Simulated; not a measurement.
# Ni: biaxial against axial strain, part 2 of 2

Aim: for Ni, strain the cell in the xy plane and along z independently.

DFT PBE, scalar-relativistic, plane waves, PAW. Earlier steps stand in the parts before.

**6. At p = -0.080, q = -0.080**

input.yaml

```yaml
crystal:
  lattice:
    - [0.0, 1.626514, 1.626514]
    - [1.626514, 0.0, 1.626514]
    - [1.626514, 1.626514, 0.0]
  atoms:
    - { symbol: Ni, position: [0.0, 0.0, 0.0], spin: 0.81 }
basis:
  ecutwfc: 420
kpoints:
  mp_grid: { grid: [22, 22, 22] }
hamiltonian:
  xc: pbe
scf:
  occupations: { method: gaussian, width: 0.15 }
output:
  forces: true
  stress: true
  eigenvalues: true
  populations: true
magnetization:
  spin_polarized: true
```

The run is started by

```console
> dft run input.yaml --threads 1 --pin off --max-ram 1228MiB --backend cpu --events-out ev --progress --plain --runs-dir out
```

The program printed, cut to the lines that bear on the results:

```text
Warning: RAYON_NUM_THREADS=1 ignored (pool sized by the plan → 1); use --threads N
[...]
Pseudopotentials: kind: paw
Pseudopotential: Ni, paw, valence charge 18, recommended cutoff 420 eV (normal), Ni.paw
Functional definition: PBE
[...]
Crystal: 1 atoms, lattice volume = 8.606 Å³
Basis set: ecut = 420 eV, 169 PW (Γ), exchange–correlation on 32×32×32 points (8 copies of the dense FFT grid, shifted against one another)
Bands: 14, of which v1, the nominal top of the filled ones, is band 9 counted from 1 (8 counted from 0)
Symmetry: 48 space group operations
Space group: Fm-3m (ITA 225), of the structure as read, at distance tolerance 2.0e-5 Å
Magnetic group: BNS 225.116 (UNI 1618), of the structure as read, at distance tolerance 2.0e-5 Å
k-points: 328 of 10648
[...]
Starting moments: Σ|m| = 0.81 μB on 1 of 1 site
[...]
Absolute magnetization: 0.6128 μB (∫|ρ↑−ρ↓|, with the PAW one-centre terms)
Spin contamination: 0.0036 ħ² per cell (⟨S²⟩ above its minimum at these occupations)
Per-site moments (μB) at R_I (Å): [(0.5769548361734537, 0.9488482402532563)]
Free energy (F): -5839.258378 eV
[...]
E sigma→0 (E₀):  -5839.250415 eV
Entropy (-TS):   -0.015926 eV (-15.926 meV/atom)
Fermi energy:    24.225617 eV
[...]
--- Forces (eV/Å), atoms counted from 1 ---
  atom   1  Ni    -0.00000000     0.00000000     0.00000000
[...]
--- Stress (GPa, compression-positive) ---
       82.753307      -0.000000       0.000000
        0.000000      82.753307      -0.000000
       -0.000000       0.000000      82.753307
  P = ⅓ Tr σ = 82.7533 GPa (827.533 kbar)
--- Band table (eV; the first three rows and the last of 656) ---
  k-point 0 ↑: bands = ["-79.8791", "-39.9800", "-39.9800", "-39.9800", "13.3548", "21.1009", "21.1009", "21.1009", "22.7441", "22.7441", "49.5611", "55.4142", "55.4142", "55.4142"]
[...]
--- Löwdin populations: 1 site ---
  site symbol       q [e]    m [muB]
     0     Ni     17.7856     0.5696
  spilling = 0.011912 (of n_electrons = 18.000000)
```

It took 9.2 s on 1 thread of an Arm CPU, shared host; peak memory 0.39 GiB.

Site by site:

```csv
atom,moment in the atom's sphere (μB),Löwdin electrons
Ni1,0.58,17.79
```

The Löwdin counts miss 0.21 of the 18 electrons, which the atomic orbitals do not span, so they are no charges.

**7. The same system, input altered**

Edit input.yaml of step 6 so:

```diff
@@ -15,7 +15,8 @@
   occupations: { method: gaussian, width: 0.15 }
+  NELM: 400
+  max_iter: 60
 output:
   forces: true
+  eigenvalues: true
   stress: true
-  eigenvalues: true
-  populations: true
 magnetization:
```

The run is started by

```console
> dft run input.yaml --threads 1 --pin off --max-ram 1228MiB --backend cpu --events-out ev --progress --plain --runs-dir out
```

The program printed:

```text
Error: YAML parse error: error: line 16 column 3: unknown field `NELM`, expected one of max_iter, algorithm, n_extra_bands, self_checks, convergence, lower_state_search, omitted_lower_state_checks, lower_solution_reach, mixing, occupations, eigensolver, initial_density, exx
  --> <input>:16:3
   |
14 | scf:
15 |   occupations: { method: gaussian, width: 0.15 }
16 |   NELM: 400
   |   ^ unknown field `NELM`, expected one of max_iter, algorithm, n_extra_bands, self_checks, convergence, lower_state_search, omitted_lower_state_checks, lower_solution_reach, mixing, occupations, eigensolver, initial_density, exx
17 |   max_iter: 60
18 | output:
   |
```

Wall time 0.01 s (1 thread, shared host); peak memory 0.05 GiB.

**8. Diagnosis**

Nothing was computed: the input was turned down at the start. The line that matters: «line 16 column 3: unknown field `NELM`, expected one of max_iter, algorithm, n_extra_bands, self_checks, convergence, ...»

In the input, scf.NELM is 400; scf.max_iter is 60. The input holds a keyword that this program doesn't have at that place; such names come from other codes or other sections.


**9. Point p = -0.080, q = 0.000**

Edit input.yaml of step 6 so:

```diff
@@ -2,4 +2,4 @@
   lattice:
-    - [0.0, 1.626514, 1.626514]
-    - [1.626514, 0.0, 1.626514]
+    - [0.0, 1.626514, 1.76795]
+    - [1.626514, 0.0, 1.76795]
     - [1.626514, 1.626514, 0.0]
```

The run is started by

```console
> dft run input.yaml --threads 1 --pin off --max-ram 1228MiB --backend cpu --events-out ev --progress --plain --runs-dir out
```

The program printed, cut to the lines that bear on the results:

```text
Warning: RAYON_NUM_THREADS=1 ignored (pool sized by the plan → 1); use --threads N
[...]
[... 3 set-up lines as earlier in the session ...]
[...]
Crystal: 1 atoms, lattice volume = 9.354 Å³
Basis set: ecut = 420 eV, 177 PW (Γ), exchange–correlation on 36×36×32 points (8 copies of the dense FFT grid, shifted against one another)
Bands: 14, of which v1, the nominal top of the filled ones, is band 9 counted from 1 (8 counted from 0)
Symmetry: 16 space group operations
Space group: I4/mmm (ITA 139), of the structure as read, at distance tolerance 2.1e-5 Å
Magnetic group: BNS 139.531 (UNI 1191), of the structure as read, at distance tolerance 2.1e-5 Å
k-points: 834 of 10648
[...]
Starting moments: Σ|m| = 0.81 μB on 1 of 1 site
[...]
Spin contamination: 0.0045 ħ² per cell (⟨S²⟩ above its minimum at these occupations)
Per-site moments (μB) at R_I (Å): [(0.6163309935734764, 0.9488482402532563)]
Free energy (F): -5839.520333 eV
[...]
E sigma→0 (E₀):  -5839.511546 eV
Entropy (-TS):   -0.017575 eV (-17.575 meV/atom)
Fermi energy:    21.898629 eV
[...]
--- Forces (eV/Å), atoms counted from 1 ---
  atom   1  Ni     0.00000000     0.00000000    -0.00000000
[...]
--- Stress (GPa, compression-positive) ---
       50.666265       0.000000       0.000000
        0.000000      50.666265       0.000000
        0.000000       0.000000      32.538150
  P = ⅓ Tr σ = 44.6236 GPa (446.236 kbar)
--- Band table (eV; the first three rows and the last of 1668) ---
  k-point 0 ↑: bands = ["-82.0147", "-42.2043", "-42.1730", "-42.1730", "11.6839", "18.6356", "19.2995", "19.2995", "20.1255", "20.8449", "46.7585", "50.6918", "52.3449", "52.3449"]
[...]
--- Löwdin populations: 1 site ---
  site symbol       q [e]    m [muB]
     0     Ni     17.7816     0.6079
  spilling = 0.012134 (of n_electrons = 18.000000)
```

Wall time 24 s (1 thread of an Arm CPU, shared host); peak memory 0.53 GiB.

**10. Point p = -0.080, q = 0.080**

Edit input.yaml of step 9 so:

```diff
@@ -2,4 +2,4 @@
   lattice:
-    - [0.0, 1.626514, 1.76795]
-    - [1.626514, 0.0, 1.76795]
+    - [0.0, 1.626514, 1.909386]
+    - [1.626514, 0.0, 1.909386]
     - [1.626514, 1.626514, 0.0]
```

The run is started by

```console
> dft run input.yaml --threads 1 --pin off --max-ram 1228MiB --backend cpu --events-out ev --progress --plain --runs-dir out
```

The program printed, cut to the lines that bear on the results:

```text
[...]
SCF converged after 10 iterations
Magnetization: 0.5704 μB (9.2852 up, 8.7148 down)
Absolute magnetization: 0.6393 μB (∫|ρ↑−ρ↓|, with the PAW one-centre terms)
Spin contamination: 0.0047 ħ² per cell (⟨S²⟩ above its minimum at these occupations)
Per-site moments (μB) at R_I (Å): [(0.6029824324519125, 0.9488482402532563)]
Free energy (F): -5839.589561 eV
[...]
E sigma→0 (E₀):  -5839.579135 eV
Entropy (-TS):   -0.020853 eV (-20.853 meV/atom)
Fermi energy:    19.903479 eV
[...]
--- Forces (eV/Å), atoms counted from 1 ---
  atom   1  Ni     0.00000000     0.00000000    -0.00000000
[...]
--- Stress (GPa, compression-positive) ---
       31.079426       0.000000       0.000000
        0.000000      31.079426       0.000000
        0.000000      -0.000000      -0.198871
  P = ⅓ Tr σ = 20.6533 GPa (206.533 kbar)
--- Band table (eV; the first three rows and the last of 1668) ---
  k-point 0 ↑: bands = ["-83.7989", "-44.0293", "-44.0050", "-44.0050", "10.2903", "16.6042", "17.8126", "17.8126", "17.9259", "19.1665", "44.5501", "46.7482", "49.4989", "49.4989"]
[...]
--- Löwdin populations: 1 site ---
  site symbol       q [e]    m [muB]
     0     Ni     17.7791     0.5949
  spilling = 0.012274 (of n_electrons = 18.000000)
```

Wall time 26 s (1 thread of an Arm CPU, shared host); peak memory 0.54 GiB.

**11. At p = 0.000, q = -0.080**

Edit input.yaml of step 10 so:

```diff
@@ -2,5 +2,5 @@
   lattice:
-    - [0.0, 1.626514, 1.909386]
-    - [1.626514, 0.0, 1.909386]
-    - [1.626514, 1.626514, 0.0]
+    - [0.0, 1.76795, 1.626514]
+    - [1.76795, 0.0, 1.626514]
+    - [1.76795, 1.76795, 0.0]
   atoms:
```

The run is started by

```console
> dft run input.yaml --threads 1 --pin off --max-ram 1228MiB --backend cpu --events-out ev --progress --plain --runs-dir out
```

The program printed, cut to the lines that bear on the results:

```text
Warning: RAYON_NUM_THREADS=1 ignored (pool sized by the plan → 1); use --threads N
[...]
[... 3 set-up lines as earlier in the session ...]
[...]
Crystal: 1 atoms, lattice volume = 10.168 Å³
Basis set: ecut = 420 eV, 181 PW (Γ), exchange–correlation on 36×36×36 points (8 copies of the dense FFT grid, shifted against one another)
Bands: 14, of which v1, the nominal top of the filled ones, is band 9 counted from 1 (8 counted from 0)
[... 1 set-up line as earlier in the session ...]
Space group: I4/mmm (ITA 139), of the structure as read, at distance tolerance 2.2e-5 Å
Magnetic group: BNS 139.531 (UNI 1191), of the structure as read, at distance tolerance 2.2e-5 Å
k-points: 834 of 10648
[...]
Starting moments: Σ|m| = 0.81 μB on 1 of 1 site
[...]
Absolute magnetization: 0.6938 μB (∫|ρ↑−ρ↓|, with the PAW one-centre terms)
Spin contamination: 0.0058 ħ² per cell (⟨S²⟩ above its minimum at these occupations)
Per-site moments (μB) at R_I (Å): [(0.6494154903605943, 0.990961602846569)]
Free energy (F): -5839.678119 eV
[...]
E sigma→0 (E₀):  -5839.668854 eV
Entropy (-TS):   -0.018530 eV (-18.530 meV/atom)
Fermi energy:    19.770621 eV
[...]
--- Forces (eV/Å), atoms counted from 1 ---
  atom   1  Ni    -0.00000000    -0.00000000     0.00000000
[...]
--- Stress (GPa, compression-positive) ---
       13.713939       0.000000       0.000000
        0.000000      13.713939       0.000000
        0.000000       0.000000      22.625806
  P = ⅓ Tr σ = 16.6846 GPa (166.846 kbar)
--- Band table (eV; the first three rows and the last of 1668) ---
  k-point 0 ↑: bands = ["-83.9918", "-44.2251", "-44.2251", "-44.1938", "10.1741", "17.0081", "17.0081", "17.5300", "18.1413", "18.7220", "43.9677", "47.9293", "47.9293", "49.2333"]
[...]
--- Löwdin populations: 1 site ---
  site symbol       q [e]    m [muB]
     0     Ni     17.7794     0.6410
  spilling = 0.012258 (of n_electrons = 18.000000)
```

Run time: 25 s. Hardware: 1 thread of an Arm CPU, shared host; peak memory 0.54 GiB.

**12. At p = 0.000, q = 0.080**

Edit input.yaml of step 11 so:

```diff
@@ -2,4 +2,4 @@
   lattice:
-    - [0.0, 1.76795, 1.626514]
-    - [1.76795, 0.0, 1.626514]
+    - [0.0, 1.76795, 1.909386]
+    - [1.76795, 0.0, 1.909386]
     - [1.76795, 1.76795, 0.0]
```

The run is started by

```console
> dft run input.yaml --threads 1 --pin off --max-ram 1228MiB --backend cpu --events-out ev --progress --plain --runs-dir out
```

The program printed, cut to the lines that bear on the results:

```text
[...]
SCF converged after 10 iterations
Magnetization: 0.6594 μB (9.3297 up, 8.6703 down)
Absolute magnetization: 0.7618 μB (∫|ρ↑−ρ↓|, with the PAW one-centre terms)
Spin contamination: 0.0089 ħ² per cell (⟨S²⟩ above its minimum at these occupations)
Per-site moments (μB) at R_I (Å): [(0.7047085193446166, 1.0313567828839743)]
Free energy (F): -5839.663539 eV
[...]
E sigma→0 (E₀):  -5839.652598 eV
Entropy (-TS):   -0.021882 eV (-21.882 meV/atom)
Fermi energy:    16.164026 eV
[...]
--- Forces (eV/Å), atoms counted from 1 ---
  atom   1  Ni    -0.00000000     0.00000000     0.00000000
[...]
--- Stress (GPa, compression-positive) ---
      -11.209913       0.000000       0.000000
        0.000000     -11.209913       0.000000
        0.000000       0.000000     -19.784006
  P = ⅓ Tr σ = -14.0679 GPa (-140.679 kbar)
--- Band table (eV; the first three rows and the last of 1668) ---
  k-point 0 ↑: bands = ["-87.3714", "-47.6794", "-47.6558", "-47.6558", "7.6718", "13.6339", "14.0670", "14.0670", "14.7068", "15.1744", "39.0055", "41.7915", "42.3478", "42.3478"]
[...]
--- Löwdin populations: 1 site ---
  site symbol       q [e]    m [muB]
     0     Ni     17.7785     0.6934
  spilling = 0.012306 (of n_electrons = 18.000000)
```

It took 29 s on 1 thread of an Arm CPU, shared host; peak memory 0.55 GiB.

**13. All points together**

Energy above the undisturbed cell in meV/atom; points alike by symmetry are filled in, and a dash was not computed:

```
 p \ q  -0.080  -0.040  0.000  0.040  0.080
-0.080   470.8       –  208.9      –  139.6
-0.040       –       –      –      –      –
 0.000    51.1       –    0.0      –   65.7
 0.040       –       –      –      –      –
 0.080       –       –      –      –      –
```

Pressure in GPa:

```
 p \ q  -0.080  -0.040  0.000  0.040  0.080
-0.080    82.8       –   44.6      –   20.7
-0.040       –       –      –      –      –
 0.000    16.7       –   -2.7      –  -14.1
 0.040       –       –      –      –      –
 0.080       –       –      –      –      –
```

**14. Summary of results**

This closing draws on all 2 parts.

| quantity | value |
| --- | --- |
| highest point | 470.8 meV/atom at (p, q) = (-0.080, -0.080) |
| lowest point away from the origin | 51.1 meV/atom at (0.000, -0.080) |
| step 4, run with mp_grid.grid [28, 28, 28], occupations.method cold, occupations.width 0.2 (against step 3) | -0.2 meV/atom |
| step 7, run with NELM 400 (against step 6) | refused |

In words: No computed point lies below the origin.
